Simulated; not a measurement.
# GaCO (doublet): PBE, BLYP, r2SCAN, B97M-V, PBE0, B3LYP, wB97M-V, B2PLYP over vertical spin and charge gaps, def2-QZVPP, part 2 of 3

Gaussian basis; def2-QZVPP, all electrons in the functionals, frozen cores in the correlation of double hybrids and RPA.

## (15) B97M-V, charge 0, quartet

Input file in.yaml:

```yaml
crystal:
  periodic: [false, false, false]
  atoms:
    - {symbol: Ga, position_ang: [0.000000, 0.000000, 1.840547]}
    - {symbol: C, position_ang: [0.000000, 0.000000, -0.347787]}
    - {symbol: O, position_ang: [0.000000, 0.000000, -1.492760]}
basis:
  gaussian: {orbitals: "def2-QZVPP.json"}
magnetization: {spin_polarized: true, initial_magnetization: 3}
hamiltonian: {xc: {name: B97M-V}}
```

On the command line:

```console
$ dft run in.yaml --threads 1 --pin off --events-out ev --progress --plain --max-ram 2393MiB
```

What it wrote, cut to the lines that bear on the results:

```text
Functional definition: B97M-V
  name "B97M-V"
  cite "Mardirossian & Head-Gordon, J. Chem. Phys. 142, 074111 (2015) doi:10.1063/1.4907719"
  cite "Becke, J. Chem. Phys. 107, 8554 (1997) doi:10.1063/1.475007"
  cite "Vydrov & Van Voorhis, J. Chem. Phys. 133, 244103 (2010) doi:10.1063/1.3521275"
  # Of w^i u^j: cxij and so on, Table III.
[...]
  gx(w, u) = cx00 + cx01*u + cx02*u^2 + (cx10 + cx11*u)*w
[...]
  gos(w, u) = cos00 + cos01*u + cos03*u^3 + cos10*w + cos32*w^3*u^2
[...]
      + integral(e_c_pw_mod_opposite_spin*gos(b97_w_opposite, b97_u_opposite)) + vv10(b, c)
854 factors; their error is unknown
[...]
mean field -55449.36041928 eV, -2037.7264104823 hartree, gradient 4.2e-5 eV, S^2 3.753475; 0 other end points of the search recorded, 0 dependent functions left out
reference -55449.36047714 eV, -2037.7264126084 hartree; 24, 21 occupied and 179, 182 virtual orbitals, 854 factors
Total energy: -55449.36047714 eV, -2037.7264126084 hartree
```

Run time: 19 s. Hardware: 1 thread of Arm Neoverse V2, shared host; peak memory 0.34 GiB.

From the report: ⟨S²⟩ of the determinant 3.753 (pure quartet: 3.75).

From charge 0, doublet: +68.5 kcal/mol.

## (16) B97M-V, charge 1, singlet

Edit in.yaml of step 15 so:

```diff
@@ -8,3 +8,3 @@
   gaussian: {orbitals: "def2-QZVPP.json"}
-magnetization: {spin_polarized: true, initial_magnetization: 3}
+total_charge: 1
 hamiltonian: {xc: {name: B97M-V}}
```

The command is unchanged.

What it wrote, cut to the lines that bear on the results:

```text
Functional definition: B97M-V
  name "B97M-V"
  cite "Mardirossian & Head-Gordon, J. Chem. Phys. 142, 074111 (2015) doi:10.1063/1.4907719"
  cite "Becke, J. Chem. Phys. 107, 8554 (1997) doi:10.1063/1.475007"
  cite "Vydrov & Van Voorhis, J. Chem. Phys. 133, 244103 (2010) doi:10.1063/1.3521275"
  # Of w^i u^j: cxij and so on, Table III.
[...]
  gx(w, u) = cx00 + cx01*u + cx02*u^2 + (cx10 + cx11*u)*w
[...]
  gos(w, u) = cos00 + cos01*u + cos03*u^3 + cos10*w + cos32*w^3*u^2
[...]
      + integral(e_c_pw_mod_opposite_spin*gos(b97_w_opposite, b97_u_opposite)) + vv10(b, c)
854 factors; their error is unknown
[...]
mean field -55445.77146748 eV, -2037.5945189362 hartree, gradient 6.4e-5 eV, S^2 0.000000; 2 other end points of the search recorded, 0 dependent functions left out
reference -55445.77151976 eV, -2037.5945208574 hartree; 22, 22 occupied and 181, 181 virtual orbitals, 854 factors
Total energy: -55445.77151976 eV, -2037.5945208574 hartree
```

Wall time 22 s (1 thread of Arm Neoverse V2, shared host); peak memory 0.27 GiB.

From charge 0, doublet: +151.3 kcal/mol.

## (17) B97M-V, charge 1, triplet

Edit in.yaml of step 16 so:

```diff
@@ -9,2 +9,3 @@
 total_charge: 1
+magnetization: {spin_polarized: true, initial_magnetization: 2}
 hamiltonian: {xc: {name: B97M-V}}
```

Same command.

What it wrote, cut to the lines that bear on the results:

```text
Functional definition: B97M-V
  name "B97M-V"
  cite "Mardirossian & Head-Gordon, J. Chem. Phys. 142, 074111 (2015) doi:10.1063/1.4907719"
  cite "Becke, J. Chem. Phys. 107, 8554 (1997) doi:10.1063/1.475007"
  cite "Vydrov & Van Voorhis, J. Chem. Phys. 133, 244103 (2010) doi:10.1063/1.3521275"
  # Of w^i u^j: cxij and so on, Table III.
[...]
  gx(w, u) = cx00 + cx01*u + cx02*u^2 + (cx10 + cx11*u)*w
[...]
  gos(w, u) = cos00 + cos01*u + cos03*u^3 + cos10*w + cos32*w^3*u^2
[...]
      + integral(e_c_pw_mod_opposite_spin*gos(b97_w_opposite, b97_u_opposite)) + vv10(b, c)
854 factors; their error is unknown
[...]
mean field -55442.31430438 eV, -2037.4674705356 hartree, gradient 7.4e-5 eV, S^2 2.003619; 3 other end points of the search recorded, 0 dependent functions left out
reference -55442.31437146 eV, -2037.4674730008 hartree; 23, 21 occupied and 180, 182 virtual orbitals, 854 factors
Total energy: -55442.31437146 eV, -2037.4674730008 hartree
```

It took 51 s on 1 thread of Arm Neoverse V2, shared host; peak memory 0.49 GiB.

From the report: ⟨S²⟩ of the determinant 2.004 (pure triplet: 2.00).

From charge 0, doublet: +231.0 kcal/mol.

## (18) PBE0, charge 0, doublet

Edit in.yaml of step 17 so:

```diff
@@ -8,4 +8,4 @@
   gaussian: {orbitals: "def2-QZVPP.json"}
-total_charge: 1
-magnetization: {spin_polarized: true, initial_magnetization: 2}
-hamiltonian: {xc: {name: B97M-V}}
+magnetization: {spin_polarized: true, initial_magnetization: 1}
+hamiltonian: {xc: {name: PBE0}}
+output: {orbitals: {seedname: orbitals}}
```

The command is unchanged.

What it wrote, cut to the lines that bear on the results:

```text
Functional definition: PBE0
  name "PBE0"
  cite "Adamo & Barone, J. Chem. Phys. 110, 6158 (1999) doi:10.1063/1.478522"
  cite "Perdew, Burke & Ernzerhof, Phys. Rev. Lett. 77, 3865 (1996) doi:10.1103/PhysRevLett.77.3865"
  parent pbe
[...]
921 factors; their error is unknown
[...]
mean field -55452.73347019 eV, -2037.8503678168 hartree, gradient 7.0e-5 eV, S^2 0.753428; 1 other end points of the search recorded, 0 dependent functions left out
reference -55452.73350002 eV, -2037.8503689129 hartree; 23, 22 occupied and 180, 181 virtual orbitals, 921 factors
Total energy: -55452.73350002 eV, -2037.8503689129 hartree
```

Run time: 15 s. Hardware: 1 thread of Arm Neoverse V2, shared host; peak memory 0.45 GiB.

From the report: ⟨S²⟩ of the determinant 0.753 (pure doublet: 0.75).

## (19) PBE0, charge 0, quartet

Edit in.yaml of step 18 so:

```diff
@@ -8,3 +8,3 @@
   gaussian: {orbitals: "def2-QZVPP.json"}
-magnetization: {spin_polarized: true, initial_magnetization: 1}
+magnetization: {spin_polarized: true, initial_magnetization: 3}
 hamiltonian: {xc: {name: PBE0}}
```

The command is unchanged.

What it wrote, cut to the lines that bear on the results:

```text
Functional definition: PBE0
  name "PBE0"
  cite "Adamo & Barone, J. Chem. Phys. 110, 6158 (1999) doi:10.1063/1.478522"
  cite "Perdew, Burke & Ernzerhof, Phys. Rev. Lett. 77, 3865 (1996) doi:10.1103/PhysRevLett.77.3865"
  parent pbe
[...]
921 factors; their error is unknown
[...]
mean field -55450.04907057 eV, -2037.7517179503 hartree, gradient 3.0e-5 eV, S^2 3.752254; 0 other end points of the search recorded, 0 dependent functions left out
reference -55450.04910174 eV, -2037.7517190956 hartree; 24, 21 occupied and 179, 182 virtual orbitals, 921 factors
Total energy: -55450.04910174 eV, -2037.7517190956 hartree
```

It took 10 s on 1 thread of Arm Neoverse V2, shared host; peak memory 0.44 GiB.

From the report: ⟨S²⟩ of the determinant 3.752 (pure quartet: 3.75).

From charge 0, doublet: +61.9 kcal/mol.

## (20) PBE0, charge 1, singlet

Edit in.yaml of step 19 so:

```diff
@@ -8,3 +8,3 @@
   gaussian: {orbitals: "def2-QZVPP.json"}
-magnetization: {spin_polarized: true, initial_magnetization: 3}
+total_charge: 1
 hamiltonian: {xc: {name: PBE0}}
```

Launched as before.

What it wrote, cut to the lines that bear on the results:

```text
Functional definition: PBE0
  name "PBE0"
  cite "Adamo & Barone, J. Chem. Phys. 110, 6158 (1999) doi:10.1063/1.478522"
  cite "Perdew, Burke & Ernzerhof, Phys. Rev. Lett. 77, 3865 (1996) doi:10.1103/PhysRevLett.77.3865"
  parent pbe
[...]
921 factors; their error is unknown
[...]
mean field -55446.08519385 eV, -2037.6060481676 hartree, gradient 7.7e-5 eV, S^2 0.000000; 2 other end points of the search recorded, 0 dependent functions left out
reference -55446.08522081 eV, -2037.6060491584 hartree; 22, 22 occupied and 181, 181 virtual orbitals, 921 factors
Total energy: -55446.08522081 eV, -2037.6060491584 hartree
```

Wall time 10 s (1 thread of Arm Neoverse V2, shared host); peak memory 0.4 GiB.

From charge 0, doublet: +153.3 kcal/mol.

## (21) PBE0, charge 1, triplet

Edit in.yaml of step 20 so:

```diff
@@ -9,2 +9,3 @@
 total_charge: 1
+magnetization: {spin_polarized: true, initial_magnetization: 2}
 hamiltonian: {xc: {name: PBE0}}
```

The command is unchanged.

What it wrote, cut to the lines that bear on the results:

```text
Functional definition: PBE0
  name "PBE0"
  cite "Adamo & Barone, J. Chem. Phys. 110, 6158 (1999) doi:10.1063/1.478522"
  cite "Perdew, Burke & Ernzerhof, Phys. Rev. Lett. 77, 3865 (1996) doi:10.1103/PhysRevLett.77.3865"
  parent pbe
[...]
921 factors; their error is unknown
[...]
mean field -55442.84506198 eV, -2037.4869755177 hartree, gradient 1.9e-5 eV, S^2 2.002970; 2 other end points of the search recorded, 0 dependent functions left out
reference -55442.84509747 eV, -2037.4869768219 hartree; 23, 21 occupied and 180, 182 virtual orbitals, 921 factors
Total energy: -55442.84509747 eV, -2037.4869768219 hartree
```

It took 19 s on 1 thread of Arm Neoverse V2, shared host; peak memory 0.5 GiB.

From the report: ⟨S²⟩ of the determinant 2.003 (pure triplet: 2.00).

From charge 0, doublet: +228.0 kcal/mol.

## (22) B3LYP, charge 0, doublet

Input file in.yaml:

```yaml
crystal:
  periodic: [false, false, false]
  atoms:
    - {symbol: Ga, position_ang: [0.000000, 0.000000, 1.840547]}
    - {symbol: C, position_ang: [0.000000, 0.000000, -0.347787]}
    - {symbol: O, position_ang: [0.000000, 0.000000, -1.492760]}
basis:
  gaussian: {orbitals: "def2-QZVPP.json"}
magnetization: {spin_polarized: true, initial_magnetization: 1}
hamiltonian: {xc: {name: B3LYP}}
```

The command is unchanged.

What it wrote, cut to the lines that bear on the results:

```text
Functional definition: B3LYP
  name "B3LYP"
  cite "Stephens, Devlin, Chabalowski & Frisch, J. Phys. Chem. 98, 11623 (1994) doi:10.1021/j100096a001"
  cite "Becke, Phys. Rev. A 38, 3098 (1988) doi:10.1103/PhysRevA.38.3098"
  cite "Lee, Yang & Parr, Phys. Rev. B 37, 785 (1988) doi:10.1103/PhysRevB.37.785"
  cite "Vosko, Wilk & Nusair, Can. J. Phys. 58, 1200 (1980) doi:10.1139/p80-159"
[...]
916 factors; their error is unknown
[...]
mean field -55464.69160994 eV, -2038.2898213470 hartree, gradient 6.7e-5 eV, S^2 0.752160; 1 other end points of the search recorded, 0 dependent functions left out
reference -55464.69181463 eV, -2038.2898288691 hartree; 23, 22 occupied and 180, 181 virtual orbitals, 916 factors
Total energy: -55464.69181463 eV, -2038.2898288691 hartree
```

Wall time 15 s (1 thread of Arm Neoverse V2, shared host); peak memory 0.45 GiB.

From the report: ⟨S²⟩ of the determinant 0.752 (pure doublet: 0.75).

## (23) B3LYP, charge 0, quartet

Edit in.yaml of step 22 so:

```diff
@@ -8,3 +8,3 @@
   gaussian: {orbitals: "def2-QZVPP.json"}
-magnetization: {spin_polarized: true, initial_magnetization: 1}
+magnetization: {spin_polarized: true, initial_magnetization: 3}
 hamiltonian: {xc: {name: B3LYP}}
```

The command is unchanged.

What it wrote, cut to the lines that bear on the results:

```text
Functional definition: B3LYP
  name "B3LYP"
  cite "Stephens, Devlin, Chabalowski & Frisch, J. Phys. Chem. 98, 11623 (1994) doi:10.1021/j100096a001"
  cite "Becke, Phys. Rev. A 38, 3098 (1988) doi:10.1103/PhysRevA.38.3098"
  cite "Lee, Yang & Parr, Phys. Rev. B 37, 785 (1988) doi:10.1103/PhysRevB.37.785"
  cite "Vosko, Wilk & Nusair, Can. J. Phys. 58, 1200 (1980) doi:10.1139/p80-159"
[...]
916 factors; their error is unknown
[...]
mean field -55461.66600031 eV, -2038.1786322438 hartree, gradient 1.3e-5 eV, S^2 3.752040; 0 other end points of the search recorded, 0 dependent functions left out
reference -55461.66620281 eV, -2038.1786396858 hartree; 24, 21 occupied and 179, 182 virtual orbitals, 916 factors
Total energy: -55461.66620281 eV, -2038.1786396858 hartree
```

Run time: 9.5 s. Hardware: 1 thread of Arm Neoverse V2, shared host; peak memory 0.44 GiB.

From the report: ⟨S²⟩ of the determinant 3.752 (pure quartet: 3.75).

From charge 0, doublet: +69.8 kcal/mol.

## (24) B3LYP, charge 1, singlet

Edit in.yaml of step 23 so:

```diff
@@ -8,3 +8,3 @@
   gaussian: {orbitals: "def2-QZVPP.json"}
-magnetization: {spin_polarized: true, initial_magnetization: 3}
+total_charge: 1
 hamiltonian: {xc: {name: B3LYP}}
```

The command is unchanged.

What it wrote, cut to the lines that bear on the results:

```text
Functional definition: B3LYP
  name "B3LYP"
  cite "Stephens, Devlin, Chabalowski & Frisch, J. Phys. Chem. 98, 11623 (1994) doi:10.1021/j100096a001"
  cite "Becke, Phys. Rev. A 38, 3098 (1988) doi:10.1103/PhysRevA.38.3098"
  cite "Lee, Yang & Parr, Phys. Rev. B 37, 785 (1988) doi:10.1103/PhysRevB.37.785"
  cite "Vosko, Wilk & Nusair, Can. J. Phys. 58, 1200 (1980) doi:10.1139/p80-159"
[...]
916 factors; their error is unknown
[...]
mean field -55458.03358096 eV, -2038.0451432951 hartree, gradient 8.5e-5 eV, S^2 0.000000; 2 other end points of the search recorded, 0 dependent functions left out
reference -55458.03378581 eV, -2038.0451508231 hartree; 22, 22 occupied and 181, 181 virtual orbitals, 916 factors
Total energy: -55458.03378581 eV, -2038.0451508231 hartree
```

Wall time 11 s (1 thread of Arm Neoverse V2, shared host); peak memory 0.4 GiB.

From charge 0, doublet: +153.5 kcal/mol.

## (25) B3LYP, charge 1, triplet

Edit in.yaml of step 24 so:

```diff
@@ -9,2 +9,3 @@
 total_charge: 1
+magnetization: {spin_polarized: true, initial_magnetization: 2}
 hamiltonian: {xc: {name: B3LYP}}
```

Same command.

What it wrote, cut to the lines that bear on the results:

```text
Functional definition: B3LYP
  name "B3LYP"
  cite "Stephens, Devlin, Chabalowski & Frisch, J. Phys. Chem. 98, 11623 (1994) doi:10.1021/j100096a001"
  cite "Becke, Phys. Rev. A 38, 3098 (1988) doi:10.1103/PhysRevA.38.3098"
  cite "Lee, Yang & Parr, Phys. Rev. B 37, 785 (1988) doi:10.1103/PhysRevB.37.785"
  cite "Vosko, Wilk & Nusair, Can. J. Phys. 58, 1200 (1980) doi:10.1139/p80-159"
[...]
916 factors; their error is unknown
[...]
mean field -55454.52683216 eV, -2037.9162726534 hartree, gradient 7.7e-5 eV, S^2 2.002810; 3 other end points of the search recorded, 0 dependent functions left out
reference -55454.52704571 eV, -2037.9162805012 hartree; 23, 21 occupied and 180, 182 virtual orbitals, 916 factors
Total energy: -55454.52704571 eV, -2037.9162805012 hartree
```

Run time: 25 s. Hardware: 1 thread of Arm Neoverse V2, shared host; peak memory 0.49 GiB.

From the report: ⟨S²⟩ of the determinant 2.003 (pure triplet: 2.00).

From charge 0, doublet: +234.4 kcal/mol.

## (26) wB97M-V, charge 0, doublet

Edit in.yaml of step 25 so:

```diff
@@ -8,4 +8,4 @@
   gaussian: {orbitals: "def2-QZVPP.json"}
-total_charge: 1
-magnetization: {spin_polarized: true, initial_magnetization: 2}
-hamiltonian: {xc: {name: B3LYP}}
+magnetization: {spin_polarized: true, initial_magnetization: 1}
+hamiltonian: {xc: {name: wB97M-V}}
+output: {orbitals: {seedname: orbitals}}
```

Same command.

What it wrote, cut to the lines that bear on the results:

```text
Functional definition: wB97M-V
  name "wB97M-V"
  cite "Mardirossian & Head-Gordon, J. Chem. Phys. 144, 214110 (2016) doi:10.1063/1.4952647"
  cite "Becke, J. Chem. Phys. 107, 8554 (1997) doi:10.1063/1.475007"
  cite "Vydrov & Van Voorhis, J. Chem. Phys. 133, 244103 (2010) doi:10.1063/1.3521275"
  # Of w^i u^j: cxij and so on, Table III.
[...]
  gx(w, u) = 1 - cx + cx01*u + cx10*w
[...]
      + integral(e_c_pw_mod_opposite_spin*gos(b97_w_opposite, b97_u_opposite)) + vv10(b, c)
916 factors; their error is unknown
160 factors; integrals over basis functions are off by at most 1.3e-4 eV
[...]
mean field -55459.54753721 eV, -2038.1007801611 hartree, gradient 1.3e-5 eV, S^2 0.752570; 0 other end points of the search recorded, 0 dependent functions left out
reference -55459.54757765 eV, -2038.1007816472 hartree; 23, 22 occupied and 180, 181 virtual orbitals, 916 factors
Total energy: -55459.54757765 eV, -2038.1007816472 hartree
```

It took 28 s on 1 thread of Arm Neoverse V2, shared host; peak memory 0.6 GiB.

From the report: ⟨S²⟩ of the determinant 0.753 (pure doublet: 0.75).

(Part 2 of 3 ends here.)
